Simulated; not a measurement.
**AlH₇NPSi: one molecule under many settings**

How do the results and run time of AlH₇NPSi respond when the settings are drawn wide?

Method: the settings change from run to run; program: unnamed code, Gaussian basis.

## Step 1: The geometry

An earlier PBE0-D4 in a triple-zeta def2 set relaxation fixed the geometry.

SMILES `[AlH2][NH]P[SiH3]`, 11 atoms, charge 0, spin multiplicity 1.

Atoms are counted from 1 here; the program's logs count them from 0.

Bond lengths: Al1–N2 1.786 Å, Al1–H5 1.578 Å, Al1–H6 1.583 Å, N2–P3 1.716 Å, N2–H7 1.012 Å, P3–Si4 2.257 Å, P3–H8 1.428 Å, Si4–H9 1.492 Å, Si4–H10 1.487 Å, Si4–H11 1.488 Å. Angles: N2–Al1–H5 118.2°, N2–Al1–H6 116.2°, H5–Al1–H6 125.6°, Al1–N2–P3 124.6°, Al1–N2–H7 119.3°, P3–N2–H7 116.1°, N2–P3–Si4 101.4°, N2–P3–H8 101.8°, Si4–P3–H8 93.5°, P3–Si4–H9 111.5°, P3–Si4–H10 109.0°, P3–Si4–H11 109.6°, H9–Si4–H10 108.1°, H9–Si4–H11 109.2°, H10–Si4–H11 109.4°.

## Step 2: SPW92/cc-pVTZ

Set apart from the defaults: unrestricted orbitals, atoms shaken by 0.08 Å, high accuracy.

The input, in.yaml:

```yaml
crystal:
  periodic: [false, false, false]
  atoms:
    - {symbol: Al, position_ang: [1.150893, 2.091806, 0.147973]}
    - {symbol: N, position_ang: [0.468514, 0.718617, 0.563355]}
    - {symbol: P, position_ang: [0.990683, -0.875362, -0.334022]}
    - {symbol: Si, position_ang: [-1.132394, -1.756078, -0.473378]}
    - {symbol: H, position_ang: [1.979296, 2.475720, -1.056659]}
    - {symbol: H, position_ang: [0.474381, 3.394132, 1.049891]}
    - {symbol: H, position_ang: [-0.267162, 0.638294, 1.366233]}
    - {symbol: H, position_ang: [1.289923, -1.677696, 0.782552]}
    - {symbol: H, position_ang: [-1.839126, -1.613291, 0.700173]}
    - {symbol: H, position_ang: [-1.998928, -0.942804, -1.714769]}
    - {symbol: H, position_ang: [-1.077473, -3.050403, -1.110778]}
basis:
  gaussian: {orbitals: cc-pVTZ}
magnetization: {spin_polarized: true, initial_magnetization: 0}
hamiltonian: {xc: {name: SPW92}}
accuracy: high
output: {forces: true}
```

Started as:

```sh
$ dft run in.yaml --threads 4 --pin off --events-out ev --progress --plain --max-ram 10444MiB
```

Output, cut to the lines that bear on the results:

```text
Functional definition: SPW92
  name "SPW92"
  cite "Dirac, Proc. Camb. Phil. Soc. 26, 376 (1930) doi:10.1017/S0305004100016108"
  cite "Slater, Phys. Rev. 81, 385 (1951) doi:10.1103/PhysRev.81.385"
  cite "Perdew & Wang, Phys. Rev. B 45, 13244 (1992) doi:10.1103/PhysRevB.45.13244"
[...]
4111 factors; integrals over basis functions are off by at most 3.8e-9 eV
[...]
mean field -25259.24136963 eV, -928.2599990053 hartree, gradient 1.0e-8 eV, S^2 0.000000; 0 other end points of the search recorded, 0 dependent functions left out
[...]
reference -25259.24137434 eV, -928.2599991782 hartree; 28, 28 occupied and 202, 202 virtual orbitals, 4111 factors
Total energy: -25259.24137434 eV, -928.2599991782 hartree
Atom 0 at     1.150893     2.091806     0.147973 Å, force     1.209435     7.166281    -0.230908 eV/Å
Atom 1 at     0.468514     0.718617     0.563355 Å, force    -3.369908    -7.972829     2.217289 eV/Å
Atom 2 at     0.990683    -0.875362    -0.334022 Å, force    -1.632248     1.983614     0.634101 eV/Å
Atom 3 at    -1.132394    -1.756078    -0.473378 Å, force     0.623652     2.028673    -4.097684 eV/Å
Atom 4 at     1.979296     2.475720    -1.056659 Å, force     0.873833    -0.074096    -0.945289 eV/Å
Atom 5 at     0.474381     3.394132     1.049891 Å, force     0.540610    -0.808689    -0.446098 eV/Å
Atom 6 at    -0.267162     0.638294     1.366233 Å, force     1.623653    -0.118862    -1.757810 eV/Å
Atom 7 at     1.289923    -1.677696     0.782552 Å, force     0.180002    -0.331263     0.594737 eV/Å
Atom 8 at    -1.839126    -1.613291     0.700173 Å, force    -1.306980     0.071033     2.274779 eV/Å
Atom 9 at    -1.998928    -0.942804    -1.714769 Å, force     1.188894    -0.795905     1.753360 eV/Å
Atom 10 at    -1.077473    -3.050403    -1.110778 Å, force     0.069058    -1.147960     0.003523 eV/Å
Dipole moment:    -0.044847    -0.515326     0.249621 e Å
```

Run time: 14 s. Hardware: 4 threads of Arm Neoverse V1, shared host; peak memory 1.4 GiB.

Largest force 8.935 eV/Å, dipole 2.76 D, ⟨S²⟩ 0.000.

## Step 3: B3LYP5/def2-SVP

Set apart from the defaults: density fitting with cc-pVTZ-jkfit.

The input, in.yaml:

```yaml
crystal:
  periodic: [false, false, false]
  atoms:
    - {symbol: Al, position_ang: [1.052829, 2.340627, 0.175188]}
    - {symbol: N, position_ang: [0.480331, 0.692193, 0.556473]}
    - {symbol: P, position_ang: [0.864539, -0.709215, -0.357068]}
    - {symbol: Si, position_ang: [-1.163752, -1.676514, -0.564175]}
    - {symbol: H, position_ang: [2.006957, 2.529630, -1.066884]}
    - {symbol: H, position_ang: [0.542764, 3.494717, 1.130390]}
    - {symbol: H, position_ang: [-0.136660, 0.553333, 1.346591]}
    - {symbol: H, position_ang: [1.289711, -1.614912, 0.661129]}
    - {symbol: H, position_ang: [-1.920062, -1.640465, 0.721208]}
    - {symbol: H, position_ang: [-1.951171, -0.935771, -1.585175]}
    - {symbol: H, position_ang: [-0.999887, -3.090723, -0.997075]}
basis:
  gaussian: {orbitals: def2-SVP, fitting: {mean_field: cc-pVTZ-jkfit}}
hamiltonian: {xc: {name: B3LYP5}}
output: {forces: true}
```

Launched as before.

Output, cut to the lines that bear on the results:

```text
Functional definition: B3LYP5
  name "B3LYP5"
  cite "Stephens, Devlin, Chabalowski & Frisch, J. Phys. Chem. 98, 11623 (1994) doi:10.1021/j100096a001"
  cite "Becke, Phys. Rev. A 38, 3098 (1988) doi:10.1103/PhysRevA.38.3098"
  cite "Lee, Yang & Parr, Phys. Rev. B 37, 785 (1988) doi:10.1103/PhysRevB.37.785"
  cite "Vosko, Wilk & Nusair, Can. J. Phys. 58, 1200 (1980) doi:10.1139/p80-159"
[...]
652 factors; integrals over basis functions are off by at most 1.2e-1 eV
[...]
mean field -25355.14289076 eV, -931.7843149024 hartree, gradient 6.3e-5 eV, S^2 0.000000; 0 other end points of the search recorded, 0 dependent functions left out
[...]
reference -25355.14319478 eV, -931.7843260747 hartree; 28, 28 occupied and 75, 75 virtual orbitals, 652 factors
Total energy: -25355.14319478 eV, -931.7843260747 hartree
Atom 0 at     1.052829     2.340627     0.175188 Å, force     0.070513     0.304877    -0.018067 eV/Å
Atom 1 at     0.480331     0.692193     0.556473 Å, force    -0.002204     0.336612     0.058453 eV/Å
Atom 2 at     0.864539    -0.709215    -0.357068 Å, force     0.392836    -0.378282    -0.457741 eV/Å
Atom 3 at    -1.163752    -1.676514    -0.564175 Å, force    -0.195514    -0.085672    -0.026305 eV/Å
Atom 4 at     2.006957     2.529630    -1.066884 Å, force     0.007586     0.023281    -0.005303 eV/Å
Atom 5 at     0.542764     3.494717     1.130390 Å, force     0.004181     0.020121    -0.000744 eV/Å
Atom 6 at    -0.136660     0.553333     1.346591 Å, force    -0.225577    -0.006594     0.333913 eV/Å
Atom 7 at     1.289711    -1.614912     0.661129 Å, force     0.079750    -0.145732     0.139183 eV/Å
Atom 8 at    -1.920062    -1.640465     0.721208 Å, force    -0.067964    -0.005594     0.088132 eV/Å
Atom 9 at    -1.951171    -0.935771    -1.585175 Å, force    -0.066554     0.044280    -0.074907 eV/Å
Atom 10 at    -0.999887    -3.090723    -0.997075 Å, force     0.002947    -0.107298    -0.036614 eV/Å
Dipole moment:    -0.111675    -0.042312     0.232569 e Å
```

Wall time 1 s (4 threads of Arm Neoverse V1, shared host).

Largest force 0.712 eV/Å, dipole 1.26 D.

## Step 4: CCSD(T)/def2-TZVPD

This run has atoms shaken by 0.08 Å, a point charge of -1.00 e beside it.

The input, in.yaml:

```yaml
crystal:
  periodic: [false, false, false]
  atoms:
    - {symbol: Al, position_ang: [0.948245, 2.316855, 0.045641]}
    - {symbol: N, position_ang: [0.540218, 0.739875, 0.555704]}
    - {symbol: P, position_ang: [0.828596, -0.635870, -0.292280]}
    - {symbol: Si, position_ang: [-1.122267, -1.521794, -0.567084]}
    - {symbol: H, position_ang: [2.032272, 2.598650, -1.105963]}
    - {symbol: H, position_ang: [0.408399, 3.598066, 1.160352]}
    - {symbol: H, position_ang: [-0.122148, 0.616164, 1.352045]}
    - {symbol: H, position_ang: [1.274156, -1.607483, 0.572481]}
    - {symbol: H, position_ang: [-2.057275, -1.608559, 0.758344]}
    - {symbol: H, position_ang: [-1.930895, -1.037149, -1.493894]}
    - {symbol: H, position_ang: [-0.962449, -3.183343, -1.113590]}
basis:
  gaussian: {orbitals: def2-TZVPD, point_charges: [{charge: -1.00, position_ang: [6.111, -0.313, 0.551]}]}
hamiltonian: {xc: {name: HF}}
correlation: {method: ccsd_t}
```

The command is unchanged.

Output, cut to the lines that bear on the results:

```text
Functional definition: HF
  name "HF"
  cite "Fock, Z. Phys. 61, 126 (1930) doi:10.1007/BF01340294"
  parent pbe
[...]
1573 factors; integrals over basis functions are off by at most 9.0e-4 eV
[...]
mean field -25310.28076229 eV, -930.1356620897 hartree, gradient 1.7e-6 eV, S^2 0.000000; 0 other end points of the search recorded, 0 dependent functions left out
16 core orbitals not correlated: weight in the atoms' cores, before any rotation towards them, 1.000 or more for the frozen orbitals, at most 0.000 for the correlated occupied ones
reference -25310.28076229 eV, -930.1356620897 hartree; 12, 12 occupied and 201, 201 virtual orbitals, 1573 factors
second order -15.15775750 eV of doubles, -0.00000000 eV of singles
cycle   1  -16.22332392 eV  change    -1.1e0 eV  update   1.1e-1
[...]
cycle  10  -16.89019210 eV  change    1.2e-5 eV  update   1.2e-5
perturbative correction -0.67064716 eV, -0.0246458287 hartree
Total energy: -25327.84160156 eV, -930.7810110297 hartree
```

Wall time 53 s (4 threads of Arm Neoverse V1, shared host); peak memory 3.7 GiB.

T1 0.014.

## Step 5: CCSD/def2-mTZVPP

Options: high accuracy.

The input, in.yaml:

```yaml
crystal:
  periodic: [false, false, false]
  atoms:
    - {symbol: Al, position_ang: [1.052829, 2.340627, 0.175188]}
    - {symbol: N, position_ang: [0.480331, 0.692193, 0.556473]}
    - {symbol: P, position_ang: [0.864539, -0.709215, -0.357068]}
    - {symbol: Si, position_ang: [-1.163752, -1.676514, -0.564175]}
    - {symbol: H, position_ang: [2.006957, 2.529630, -1.066884]}
    - {symbol: H, position_ang: [0.542764, 3.494717, 1.130390]}
    - {symbol: H, position_ang: [-0.136660, 0.553333, 1.346591]}
    - {symbol: H, position_ang: [1.289711, -1.614912, 0.661129]}
    - {symbol: H, position_ang: [-1.920062, -1.640465, 0.721208]}
    - {symbol: H, position_ang: [-1.951171, -0.935771, -1.585175]}
    - {symbol: H, position_ang: [-0.999887, -3.090723, -0.997075]}
basis:
  gaussian: {orbitals: def2-mTZVPP}
hamiltonian: {xc: {name: HF}}
correlation: {method: ccsd}
accuracy: high
```

Launched as before.

Output, cut to the lines that bear on the results:

```text
Functional definition: HF
  name "HF"
  cite "Fock, Z. Phys. 61, 126 (1930) doi:10.1007/BF01340294"
  parent pbe
[...]
2800 factors; integrals over basis functions are off by at most 1.1e-8 eV
[...]
mean field -25311.20671851 eV, -930.1696903531 hartree, gradient 2.7e-8 eV, S^2 0.000000; 0 other end points of the search recorded, 0 dependent functions left out
16 core orbitals not correlated: weight in the atoms' cores, before any rotation towards them, 1.000 or more for the frozen orbitals, at most 0.000 for the correlated occupied ones
reference -25311.20671851 eV, -930.1696903531 hartree; 12, 12 occupied and 107, 107 virtual orbitals, 2800 factors
second order -13.29295013 eV of doubles, -0.00000000 eV of singles
cycle   1  -14.22782331 eV  change   -9.3e-1 eV  update   1.0e-1
[...]
cycle  22  -14.83109224 eV  change  -6.8e-10 eV  update   1.1e-9
Total energy: -25326.03781075 eV, -930.7147229401 hartree
```

Run time: 14 s. Hardware: 4 threads of Arm Neoverse V1, shared host; peak memory 1.5 GiB.

T1 0.014.

## Step 6: wB97/ANO-RCC-VTZP

This run has atoms shaken by 0.08 Å.

The input, in.yaml:

```yaml
crystal:
  periodic: [false, false, false]
  atoms:
    - {symbol: Al, position_ang: [1.022147, 2.378830, 0.179411]}
    - {symbol: N, position_ang: [0.630502, 0.639145, 0.568240]}
    - {symbol: P, position_ang: [0.886170, -0.655440, -0.377859]}
    - {symbol: Si, position_ang: [-1.245108, -1.760315, -0.537088]}
    - {symbol: H, position_ang: [2.053090, 2.376035, -1.150689]}
    - {symbol: H, position_ang: [0.456980, 3.425353, 1.210931]}
    - {symbol: H, position_ang: [-0.201658, 0.660552, 1.407622]}
    - {symbol: H, position_ang: [1.269767, -1.552425, 0.773330]}
    - {symbol: H, position_ang: [-1.883963, -1.717418, 0.771001]}
    - {symbol: H, position_ang: [-1.995690, -0.962260, -1.492633]}
    - {symbol: H, position_ang: [-1.021019, -3.118445, -1.033625]}
basis:
  gaussian: {orbitals: ANO-RCC-VTZP}
hamiltonian: {xc: {name: wB97}}
```

The command is unchanged.

Output, cut to the lines that bear on the results:

```text
Functional definition: wB97
  name "wB97"
  cite "Chai & Head-Gordon, J. Chem. Phys. 128, 084106 (2008) doi:10.1063/1.2834918"
  cite "Becke, J. Chem. Phys. 107, 8554 (1997) doi:10.1063/1.475007"
[...]
  # The coefficients of nought are those of the uniform gas.
[...]
      + integral(e_c_pw_opposite_spin*poly(b97_u_opposite, 1, cos1, cos2, cos3, cos4))
1687 factors; their error is unknown
651 factors; integrals over basis functions are off by at most 3.2e-5 eV
[...]
mean field -25419.56943722 eV, -934.1519468149 hartree, gradient 1.7e-5 eV, S^2 0.000000; 0 other end points of the search recorded, 0 dependent functions left out
reference -25419.56941923 eV, -934.1519461537 hartree; 28, 28 occupied and 202, 202 virtual orbitals, 1687 factors
Total energy: -25419.56941923 eV, -934.1519461537 hartree
Relativity: scalar
```

Wall time 13 s (4 threads of Arm Neoverse V1, shared host); peak memory 0.74 GiB.

[end of part 1 of 2]
